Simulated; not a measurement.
# K3NbHOF7: field gradients as cell or settings change, part 3 of 4

More tests of how the quadrupolar parameters of K3NbHOF7 respond to changes of cell, atoms or settings. The cell is a structure deposited in the COD. Its positions were relaxed in an earlier run. Planned: equal xy, yz and zx shear strains of -1 %; a check of chi_scale with shift; atom 21 (F) moved by 0.15 Å; atom 19 (F) moved by 0.15 Å.

DFT, PBE, plane-wave PAW, default files, scalar-relativistic, as far as a step names no other.

**4. Atom 21 (F) moved by 0.15 Å**

Input file input.yaml:

```yaml
crystal:
  lattice:
    - [4.42, -7.025, 0.0]
    - [4.42, 7.025, 0.0]
    - [-0.4086323608, 0.0, 6.8177649999]
  atoms:
    - { symbol: K, position: [0.8736191468, 0.6730759417, 0.7794118298] }
    - { symbol: K, position: [0.3269240583, 0.1263808532, 0.7205881702] }
    - { symbol: K, position: [0.1263808532, 0.3269240583, 0.2205881702] }
    - { symbol: K, position: [0.6730759417, 0.8736191468, 0.2794118298] }
    - { symbol: K, position: [0.6555439873, 0.3444560127, 0.25] }
    - { symbol: K, position: [0.3444560127, 0.6555439873, 0.75] }
    - { symbol: Nb, position: [0.1670160025, 0.8329839975, 0.25] }
    - { symbol: Nb, position: [0.8329839975, 0.1670160025, 0.75] }
    - { symbol: H, position: [0.5, 0.5, 0.0] }
    - { symbol: H, position: [0.5, 0.5, 0.5] }
    - { symbol: O, position: [0.0420796402, 0.9579203598, 0.25] }
    - { symbol: O, position: [0.9579203598, 0.0420796402, 0.75] }
    - { symbol: F, position: [0.6435779065, 0.6030022767, 0.4793517357] }
    - { symbol: F, position: [0.3969977233, 0.3564220935, 0.0206482643] }
    - { symbol: F, position: [0.3564220935, 0.3969977233, 0.5206482643] }
    - { symbol: F, position: [0.6030022767, 0.6435779065, 0.9793517357] }
    - { symbol: F, position: [0.3163120753, 0.6836879247, 0.25] }
    - { symbol: F, position: [0.6836879247, 0.3163120753, 0.75] }
    - { symbol: F, position: [0.1418102808, 0.7763730593, 0.5301520366] }
    - { symbol: F, position: [0.2236269407, 0.8581897192, 0.9698479634] }
    - { symbol: F, position: [0.8557107061, 0.2314824472, 0.4511614877] }
    - { symbol: F, position: [0.7763730593, 0.1418102808, 0.0301520366] }
    - { symbol: F, position: [0.966763423, 0.5993237892, 0.1754987096] }
    - { symbol: F, position: [0.4006762108, 0.033236577, 0.3245012904] }
    - { symbol: F, position: [0.033236577, 0.4006762108, 0.8245012904] }
    - { symbol: F, position: [0.5993237892, 0.966763423, 0.6754987096] }
kpoints:
  mp_grid: { grid: [3, 3, 3] }
scf:
  occupations: { method: fermi_dirac, width: 0.02 }
hamiltonian:
  xc: pbe
  pseudopotentials: { kind: paw }
output:
  forces: true
  stress: true
  populations: true
  efg:
    quadrupole_moments_barn: { K: 0.0603, Nb: -0.32, H: 0.00285783, O: -0.02558 }
    contact_densities: true
  write_density: true
  write_potential: true
  elf: true
  volumetric_format: npy
```

Command:

```console
$ dft run input.yaml --threads 4 --pin off --max-ram 8192MiB --backend cpu --events-out ev --progress --plain --runs-dir out
```

Output:

```text
Warning: RAYON_NUM_THREADS=4 ignored (pool sized by the plan → 4); use --threads N
Nb: output.efg is read without spin–orbit coupling, which moves field gradients at and beside such atoms by some per cent and up to a factor of two; PAW files take it under magnetization.noncollinear and magnetization.spin_orbit
Engine: dft, x86_64-unknown-linux-gnu
Pseudopotentials: kind: paw
Pseudopotential: K, paw, valence charge 9, recommended cutoff 420 eV (normal), K.paw
Pseudopotential: Nb, paw, valence charge 13, recommended cutoff 420 eV (normal), Nb.paw
Pseudopotential: H, paw, valence charge 1, recommended cutoff 420 eV (normal), H.paw
Pseudopotential: O, paw, valence charge 6, recommended cutoff 420 eV (normal), O.paw
Pseudopotential: F, paw, valence charge 7, recommended cutoff 420 eV (normal), F.paw
Functional definition: PBE
  parameter kappa = 0.804
  parameter beta = 0.06672455060314922
  exchange = pbe_x(kappa = kappa, mu = beta*pi^2/3)
  correlation = pbe_c(beta = beta)
Crystal: 26 atoms, lattice volume = 423.390 Å³
Basis set: ecut = 420 eV, 8253 PW (Γ), exchange–correlation on 120×120×96 points (8 copies of the dense FFT grid, shifted against one another)
Bands: 122, of which v1, the nominal top of the filled ones, is band 96 counted from 1 (95 counted from 0)
Symmetry: 1 space group operations
Space group: P1 (ITA 1), of the structure as read, at distance tolerance 7.5e-5 Å
k-points: 14 of 27 (time reversal used)
Non-local potential: K, projectors of the file, l = 0: 3, l = 1: 2, l = 2: 2
Non-local potential: Nb, projectors of the file, l = 0: 3, l = 1: 2, l = 2: 2, l = 3: 1
Non-local potential: H, projectors of the file, l = 0: 2, l = 1: 1
Non-local potential: O, projectors of the file, l = 0: 2, l = 1: 2, l = 2: 1
Non-local potential: F, projectors of the file, l = 0: 2, l = 1: 2, l = 2: 1
PAW form: soft (Blöchl's): semilocal exchange-correlation on the pseudo side does not see the compensation charge
PAW one-centre angular grid: K, 110 points (default); XC on 64 Gauss nodes
PAW one-centre angular grid: Nb, 590 points (default); XC on 64 Gauss nodes
PAW one-centre angular grid: H, 110 points (default); XC on 64 Gauss nodes
PAW one-centre angular grid: O, 110 points (default); XC on 64 Gauss nodes
PAW one-centre angular grid: F, 110 points (default); XC on 64 Gauss nodes
Initial density: superposition of atomic densities (neutral atoms: chi_scale 0, normalization atom), corrected by the library's trained network
Initial wavefunctions: pseudopotential atomic-orbital guess
Functional: x = pbe(κ = 0.804, μ = 0.2195149727645171), c = pbe(β = 0.06672455060314922)
SCF iter   1: F=—  HF=-30843.871603 eV  |F-HF|=—  |Δ(HF+E_count)|=         —  Δρ=2.32e-3  dr2=3.38e-2  ethr=1.77e-3  ⟨swp⟩=6.4  Hψ=6967  notcnv=0  defer=82
preconditioner: auto → Resta (q_TF=auto, 2.391 Å⁻¹)  ε∞=3.0  [insulator: Δε(μ)=4.246 eV  Ē_g=16.948 eV  σ=0.020 eV  W_gap=1.00  n_scr=92 (ndim 8)  ℏωp=23.9 eV  f_vac=0.187  D(μ)=0.00/eV (n_scr^D=0)  ε∞_Penn≈3.0]
SCF iter   2: F=—  HF=-30843.868455 eV  |F-HF|=—  |Δ(HF+E_count)|=   3.15e-3  Δρ=1.30e-3  dr2=9.44e-3  ethr=1.76e-5  ⟨swp⟩=2.0  Hψ=3135  notcnv=0  defer=280
SCF iter   3: F=—  HF=-30843.867444 eV  |F-HF|=—  |Δ(HF+E_count)|=   1.01e-3  Δρ=8.22e-4  dr2=5.04e-3  ethr=4.92e-6  ⟨swp⟩=2.0  Hψ=2450  notcnv=0  defer=280
SCF iter   4: F=—  HF=-30843.866564 eV  |F-HF|=—  |Δ(HF+E_count)|=   8.80e-4  Δρ=4.78e-4  dr2=1.28e-3  ethr=2.63e-6  ⟨swp⟩=2.0  Hψ=2464  notcnv=0  defer=280
SCF iter   5: F=—  HF=-30843.866297 eV  |F-HF|=—  |Δ(HF+E_count)|=   2.67e-4  Δρ=1.83e-4  dr2=1.88e-4  ethr=6.67e-7  ⟨swp⟩=2.0  Hψ=2380  notcnv=0  defer=280
SCF iter   6: F=—  HF=-30843.866275 eV  |F-HF|=—  |Δ(HF+E_count)|=   2.15e-5  Δρ=7.40e-5  dr2=1.96e-5  ethr=9.77e-8  ⟨swp⟩=2.0  Hψ=2072  notcnv=0  defer=280
SCF iter   7: F=—  HF=-30843.865901 eV  |F-HF|=—  |Δ(HF+E_count)|=   3.74e-4  Δρ=5.18e-5  dr2=1.11e-5  ethr=1.02e-8  ⟨swp⟩=2.2  Hψ=2551  notcnv=0  defer=280
SCF iter   8: F=—  HF=-30843.865901 eV  |F-HF|=—  |Δ(HF+E_count)|=   2.23e-7  Δρ=1.65e-5  dr2=1.02e-6  ethr=5.76e-9  ⟨swp⟩=2.0  Hψ=2380  notcnv=0  defer=280
SCF iter   9: F=-30843.865902 eV  HF=-30843.865901 eV  |F-HF|=1.24e-7  |Δ(HF+E_count)|=   2.38e-7  Δρ=5.22e-6  dr2=9.25e-8  ethr=5.21e-11  ⟨swp⟩=15.6  Hψ=14828  notcnv=0
SCF 1 converged in 9 iterations: F = -30843.865902 eV  dr2 = 9.25e-8
SCF converged after 9 iterations
Free energy (F): -30843.865902 eV
Harris-Foulkes:  -30843.865901 eV  (|F-HF|=1.24e-7)
Internal energy: -30843.865902 eV  (E = F + TS)
E sigma→0 (E₀):  -30843.865902 eV
Fermi energy:    3.407283 eV
--- Per-component energies (eV) ---
  E_band       = -1796.816701
  E_kinetic    = 5580.328033
  E_local      = -16479.051155  (includes V_loc(G=0)·N_el)
  E_nonlocal   = 1429.824870
  E_hartree    = 6057.024763
  E_xc         = -2448.786214
  E_vxc        = -3062.866352  (∫ρ·V_xc dr)
  E_paw        = -13957.076882  (= ΣΔE_a)
  E_vpaw       = -1379.128704  (= ΣTr[D̂ρ^β])
  E_aug_tail   = 0.032026  (compensation charges beyond the density's cutoff)
  E_ewald      = -11026.161342
  E_smearing   = -0.000000  (= −TS)
  E_closure    = 0.000000  (closes the sum)
  Σ components = -30843.865902   (vs F -30843.865902, Δ=0.00e0)
--- Forces (eV/Å), atoms counted from 1 ---
  atom   1  K     -0.01405389    -0.01519196    -0.00651536
  atom   2  K      0.01276934    -0.00383701    -0.00650788
  atom   3  K      0.01238643     0.00141085     0.01003967
  atom   4  K      0.02255910     0.01363160     0.00316575
  atom   5  K      0.00502835     0.04952221    -0.01944692
  atom   6  K     -0.00909552    -0.00344883    -0.00581275
  atom   7  Nb    -0.03210128    -0.01173991     0.01445768
  atom   8  Nb     0.23575357     0.37501698    -0.83239092
  atom   9  H     -0.01819197    -0.00838366     0.00872446
  atom  10  H      0.00197781    -0.00522791    -0.00629998
  atom  11  O     -0.00391114    -0.00295238    -0.00536511
  atom  12  O      0.02835723     0.19977572    -0.12673285
  atom  13  F      0.00604367     0.01688962     0.01792939
  atom  14  F      0.00588808     0.00813057    -0.02844587
  atom  15  F     -0.00118560    -0.00079339     0.01693446
  atom  16  F      0.01458977     0.00788351    -0.01317375
  atom  17  F      0.01146177     0.00394808    -0.00321656
  atom  18  F     -0.00353551    -0.11316978     0.00355714
  atom  19  F      0.00816664     0.00462213     0.01615026
  atom  20  F      0.00703137    -0.00072496    -0.02394689
  atom  21  F     -0.38948079    -0.39290205     1.49270654
  atom  22  F      0.05373530    -0.07760982    -0.38116363
  atom  23  F      0.04385703     0.01425403    -0.02035161
  atom  24  F     -0.02461372     0.00188419     0.00071217
  atom  25  F     -0.13739415    -0.02991281    -0.09186886
  atom  26  F      0.16395212    -0.03106350    -0.01314044
  max |Σ_I F_I| component: 1.15e-5 eV/Å
--- Stress (GPa, compression-positive) ---
        1.270937      -0.076952       0.162783
       -0.076952       1.310934       0.166935
        0.162784       0.166935       0.547025
  P = ⅓ Tr σ = 1.0430 GPa (10.430 kbar)
--- PAW observables at the nuclei: V_zz in 10²¹ V/m², potentials from the cell's mean, atoms counted from 1 ---
  atom   1  K  V_zz =    -1.328650   η = 0.0253   by run symmetry: allowed   C_q = -1.9372 MHz
            electrostatic potential = -2064.087298 V   contact ρ = 34766.454678 e/Å³
  atom   2  K  V_zz =    -1.343501   η = 0.0454   by run symmetry: allowed   C_q = -1.9589 MHz
            electrostatic potential = -2064.082644 V   contact ρ = 34766.456744 e/Å³
  atom   3  K  V_zz =    -1.643958   η = 0.1963   by run symmetry: allowed   C_q = -2.3970 MHz
            electrostatic potential = -2064.214406 V   contact ρ = 34766.482025 e/Å³
  atom   4  K  V_zz =    -1.468876   η = 0.1842   by run symmetry: allowed   C_q = -2.1417 MHz
            electrostatic potential = -2064.133386 V   contact ρ = 34766.463205 e/Å³
  atom   5  K  V_zz =    +1.438901   η = 0.3691   by run symmetry: allowed   C_q = +2.0980 MHz
            electrostatic potential = -2064.041581 V   contact ρ = 34766.451152 e/Å³
  atom   6  K  V_zz =    +1.166594   η = 0.4468   by run symmetry: allowed   C_q = +1.7010 MHz
            electrostatic potential = -2063.860919 V   contact ρ = 34766.405101 e/Å³
  atom   7  Nb V_zz =   -15.644571   η = 0.1521   by run symmetry: allowed   C_q = +121.0509 MHz
            electrostatic potential = -6127.088705 V   contact ρ = 540930.534535 e/Å³
  atom   8  Nb V_zz =   -18.605810   η = 0.5071   by run symmetry: allowed   C_q = +143.9637 MHz
            electrostatic potential = -6126.773489 V   contact ρ = 540928.443715 e/Å³
  atom   9  H  V_zz =    +0.846970   η = 0.1842   by run symmetry: allowed   C_q = +0.0585 MHz
            electrostatic potential = -35.289666 V   contact ρ = 2.169104 e/Å³
  atom  10  H  V_zz =    +0.846822   η = 0.1850   by run symmetry: allowed   C_q = +0.0585 MHz
            electrostatic potential = -35.296623 V   contact ρ = 2.169282 e/Å³
  atom  11  O  V_zz =    -5.331178   η = 0.0601   by run symmetry: allowed   C_q = +3.2974 MHz
            electrostatic potential = -618.902525 V   contact ρ = 2160.042220 e/Å³
  atom  12  O  V_zz =    -5.498997   η = 0.2020   by run symmetry: allowed   C_q = +3.4012 MHz
            electrostatic potential = -618.687099 V   contact ρ = 2160.167110 e/Å³
  atom  13  F  V_zz =   +10.445365   η = 0.0937   by run symmetry: allowed
            electrostatic potential = -735.395887 V   contact ρ = 3126.798758 e/Å³
  atom  14  F  V_zz =   +10.473168   η = 0.0933   by run symmetry: allowed
            electrostatic potential = -735.397564 V   contact ρ = 3126.799971 e/Å³
  atom  15  F  V_zz =   +10.437521   η = 0.0965   by run symmetry: allowed
            electrostatic potential = -735.392319 V   contact ρ = 3126.798912 e/Å³
  atom  16  F  V_zz =   +10.429140   η = 0.0952   by run symmetry: allowed
            electrostatic potential = -735.377856 V   contact ρ = 3126.794330 e/Å³
  atom  17  F  V_zz =    +2.369262   η = 0.0403   by run symmetry: allowed
            electrostatic potential = -735.836258 V   contact ρ = 3127.346299 e/Å³
  atom  18  F  V_zz =    +2.433923   η = 0.0656   by run symmetry: allowed
            electrostatic potential = -735.754776 V   contact ρ = 3127.395148 e/Å³
  atom  19  F  V_zz =    +5.066938   η = 0.7297   by run symmetry: allowed
            electrostatic potential = -734.526683 V   contact ρ = 3127.505576 e/Å³
  atom  20  F  V_zz =    +5.048453   η = 0.7352   by run symmetry: allowed
            electrostatic potential = -734.516918 V   contact ρ = 3127.501091 e/Å³
  atom  21  F  V_zz =    +6.311618   η = 0.4918   by run symmetry: allowed
            electrostatic potential = -734.962536 V   contact ρ = 3127.534998 e/Å³
  atom  22  F  V_zz =    +5.868328   η = 0.6572   by run symmetry: allowed
            electrostatic potential = -734.385058 V   contact ρ = 3127.697512 e/Å³
  atom  23  F  V_zz =    +4.881392   η = 0.8144   by run symmetry: allowed
            electrostatic potential = -734.601357 V   contact ρ = 3127.674296 e/Å³
  atom  24  F  V_zz =    +4.833800   η = 0.8322   by run symmetry: allowed
            electrostatic potential = -734.587798 V   contact ρ = 3127.669676 e/Å³
  atom  25  F  V_zz =    +4.872006   η = 0.9155   by run symmetry: allowed
            electrostatic potential = -734.437697 V   contact ρ = 3127.744743 e/Å³
  atom  26  F  V_zz =    +4.849119   η = 0.9306   by run symmetry: allowed
            electrostatic potential = -734.424799 V   contact ρ = 3127.743638 e/Å³
--- Band table (eV; the first three rows and the last of 14) ---
  k-point 0: bands = ["-52.7177", "-52.4980", "-29.0644", "-28.9666", "-28.9160", "-28.8519", "-28.8244", "-28.7563", "-24.9379", "-24.7754", "-24.7042", "-24.6938", "-24.6515", "-24.5797", "-19.7929", "-19.7401", "-19.6687", "-19.6435", "-19.6283", "-19.6036", "-19.2138", "-19.1370", "-19.0542", "-18.8438", "-18.4932", "-18.4753", "-18.2597", "-18.1864", "-13.2192", "-13.0201", "-8.4854", "-8.4815", "-8.4418", "-8.3348", "-8.3217", "-8.2900", "-8.2459", "-8.2384", "-8.2298", "-8.2292", "-8.2013", "-8.1866", "-8.1785", "-8.1510", "-8.1328", "-8.1304", "-8.0863", "-8.0513", "-3.7671", "-3.7252", "-2.8096", "-2.7676", "-2.4341", "-2.3713", "-2.0901", "-1.8994", "-1.8250", "-1.7174", "-1.6913", "-1.5701", "-1.3238", "-1.2258", "-1.1028", "-1.0282", "-0.9490", "-0.8406", "-0.7128", "-0.7043", "-0.5919", "-0.5653", "-0.5493", "-0.5178", "-0.4197", "-0.3612", "-0.3453", "-0.2094", "-0.1927", "-0.0767", "-0.0676", "0.0732", "0.2822", "0.2869", "0.2909", "0.3695", "0.4296", "0.5691", "0.5722", "0.6369", "0.7050", "0.7234", "0.8871", "0.9427", "1.1144", "1.1768", "1.1785", "1.3430", "5.4903", "5.7776", "6.6396", "6.7344", "6.9103", "6.9569", "7.8145", "8.5060", "9.1027", "9.7208", "10.2436", "10.5484", "10.8324", "10.8710", "10.9486", "11.1131", "11.4242", "11.4498", "11.5214", "11.6380", "11.6849", "11.7286", "11.8752", "12.0904", "12.1869", "12.2542"]
  k-point 1: bands = ["-52.7177", "-52.4980", "-29.0644", "-28.9667", "-28.9162", "-28.8520", "-28.8246", "-28.7563", "-24.9376", "-24.7746", "-24.7042", "-24.6937", "-24.6516", "-24.5798", "-19.7901", "-19.7153", "-19.6634", "-19.6485", "-19.6276", "-19.5839", "-19.2106", "-19.1704", "-19.0564", "-18.8692", "-18.4896", "-18.4788", "-18.2597", "-18.1865", "-13.2169", "-13.0226", "-8.4838", "-8.4735", "-8.4402", "-8.3349", "-8.3155", "-8.2856", "-8.2473", "-8.2401", "-8.2297", "-8.2274", "-8.2078", "-8.1774", "-8.1742", "-8.1564", "-8.1344", "-8.1252", "-8.0882", "-8.0525", "-3.7586", "-3.7365", "-2.7562", "-2.7032", "-2.3610", "-2.2446", "-2.0717", "-1.9867", "-1.8008", "-1.7354", "-1.6789", "-1.6293", "-1.2821", "-1.2283", "-1.1028", "-1.0425", "-1.0057", "-0.9500", "-0.7904", "-0.7144", "-0.6469", "-0.5830", "-0.5581", "-0.5205", "-0.4581", "-0.3386", "-0.2539", "-0.1879", "-0.1534", "-0.1051", "-0.0510", "-0.0338", "0.2745", "0.2826", "0.3425", "0.4019", "0.4079", "0.5096", "0.5765", "0.6408", "0.6753", "0.6965", "0.8925", "0.9433", "1.1037", "1.1143", "1.2047", "1.3432", "5.4951", "5.7810", "6.6323", "6.7360", "6.8877", "6.9209", "8.4070", "8.6578", "9.2107", "9.7035", "10.0769", "10.2382", "10.7663", "10.8808", "11.0824", "11.1952", "11.2289", "11.4587", "11.6147", "11.6812", "11.8040", "11.8249", "11.9405", "12.1263", "12.1959", "12.2152"]
  k-point 2: bands = ["-52.7177", "-52.4980", "-29.0645", "-28.9667", "-28.9160", "-28.8520", "-28.8244", "-28.7563", "-24.9375", "-24.7747", "-24.7034", "-24.6949", "-24.6516", "-24.5798", "-19.7985", "-19.7414", "-19.6684", "-19.6441", "-19.6380", "-19.6055", "-19.2007", "-19.1371", "-19.0465", "-18.8439", "-18.4933", "-18.4753", "-18.2602", "-18.1869", "-13.2170", "-13.0180", "-8.4907", "-8.4788", "-8.4459", "-8.3397", "-8.3235", "-8.2961", "-8.2466", "-8.2380", "-8.2303", "-8.2219", "-8.2123", "-8.2030", "-8.1757", "-8.1440", "-8.1348", "-8.1273", "-8.0938", "-8.0455", "-3.7706", "-3.7257", "-2.7710", "-2.7076", "-2.3799", "-2.3562", "-2.0494", "-1.9546", "-1.8258", "-1.7062", "-1.6786", "-1.5707", "-1.3094", "-1.2294", "-1.1125", "-1.0229", "-0.9898", "-0.8736", "-0.7549", "-0.6602", "-0.6447", "-0.5824", "-0.5194", "-0.5060", "-0.4224", "-0.3718", "-0.3518", "-0.2080", "-0.1659", "-0.0919", "-0.0478", "0.0716", "0.2768", "0.2865", "0.3053", "0.3706", "0.4253", "0.5447", "0.5713", "0.6229", "0.6871", "0.7127", "0.8900", "0.9183", "1.0913", "1.1596", "1.1774", "1.3147", "5.4976", "5.7837", "6.6434", "6.7350", "6.9130", "6.9563", "8.2345", "8.5764", "9.1228", "9.5297", "9.7499", "10.3264", "10.5920", "10.9829", "11.1258", "11.2702", "11.4594", "11.4667", "11.5835", "11.7524", "11.7753", "11.9258", "11.9874", "12.0456", "12.2089", "12.2711"]
  k-point 13: bands = ["-52.7177", "-52.4980", "-29.0644", "-28.9667", "-28.9162", "-28.8520", "-28.8246", "-28.7563", "-24.9373", "-24.7740", "-24.7044", "-24.6937", "-24.6519", "-24.5799", "-19.7904", "-19.7145", "-19.6632", "-19.6487", "-19.6270", "-19.5848", "-19.2104", "-19.1706", "-19.0562", "-18.8692", "-18.4898", "-18.4790", "-18.2607", "-18.1875", "-13.2126", "-13.0183", "-8.4788", "-8.4718", "-8.4415", "-8.3304", "-8.3138", "-8.2868", "-8.2479", "-8.2416", "-8.2348", "-8.2283", "-8.2079", "-8.1836", "-8.1779", "-8.1585", "-8.1385", "-8.1263", "-8.0930", "-8.0567", "-3.7601", "-3.7370", "-2.7559", "-2.7031", "-2.3579", "-2.2399", "-2.0657", "-1.9735", "-1.7754", "-1.7227", "-1.6495", "-1.6206", "-1.2757", "-1.2389", "-1.1046", "-1.0371", "-0.9927", "-0.9472", "-0.7650", "-0.6987", "-0.6455", "-0.5906", "-0.5566", "-0.5104", "-0.4596", "-0.3511", "-0.2314", "-0.1878", "-0.1593", "-0.1268", "-0.0545", "-0.0161", "0.2722", "0.2819", "0.3470", "0.3920", "0.4121", "0.4910", "0.5497", "0.6180", "0.6645", "0.7000", "0.8925", "0.9235", "1.0897", "1.0975", "1.1583", "1.2872", "5.4947", "5.7810", "6.6376", "6.7659", "6.8959", "6.9466", "8.6630", "8.7919", "9.2291", "9.5554", "10.1422", "10.3932", "10.5258", "10.8003", "10.9383", "11.1842", "11.2856", "11.3606", "11.5832", "11.7269", "11.7745", "11.8677", "11.9740", "12.0691", "12.1277", "12.1672"]
--- Löwdin populations: 26 sites ---
  site symbol       q [e]
     0      K      8.1603
     1      K      8.1604
     2      K      8.1609
     3      K      8.1611
     4      K      8.1495
     5      K      8.1489
     6     Nb     11.2349
     7     Nb     11.2253
     8      H      0.5795
     9      H      0.5796
    10      O      6.5468
    11      O      6.5335
    12      F      7.5931
    13      F      7.5931
    14      F      7.5931
    15      F      7.5935
    16      F      7.5997
    17      F      7.5943
    18      F      7.5070
    19      F      7.5076
    20      F      7.5633
    21      F      7.4909
    22      F      7.4911
    23      F      7.4919
    24      F      7.4846
    25      F      7.4848
  spilling = 0.004018 (of n_electrons = 192.000000)
```

Run time: 19 s. Hardware: 4 threads of an x86-64 CPU, shared host; peak memory 1.6 GiB.

State: gap on the mesh 4.15 eV, largest force 1.592 eV/Å, pressure 1.0 GPa.

Against step 1 (V_zz in 10²¹ V/m²; 11 of 25 rows, with the four largest changes of size):

```
site  atoms  V_zz, PBE relaxed  V_zz, moved  η, PBE relaxed  η, moved
  K1      1              -1.34        -1.33            0.08      0.03
  K1      2              -1.34        -1.34            0.08      0.05
  K1      3              -1.34        -1.64            0.08      0.20
  K1      4              -1.34        -1.47            0.08      0.18
  K5      5               1.20         1.44            0.52      0.37
  K5      6               1.20         1.17            0.52      0.45
  Nb      7             -15.65       -15.64            0.14      0.15
  Nb      8             -15.65       -18.61            0.14      0.51
   H  9, 10               0.85         0.85            0.19      0.18
 F19     21               5.06         6.31            0.74      0.49
 F19     22               5.06         5.87            0.74      0.66
```

The sizes of the gradients above 0.15 moved by 0.5 % in the median, 25 % at the site that moves most (small gradients counted from 0.15; F19, 5.06 to 6.31).

(Continued in part 4 of 4.)
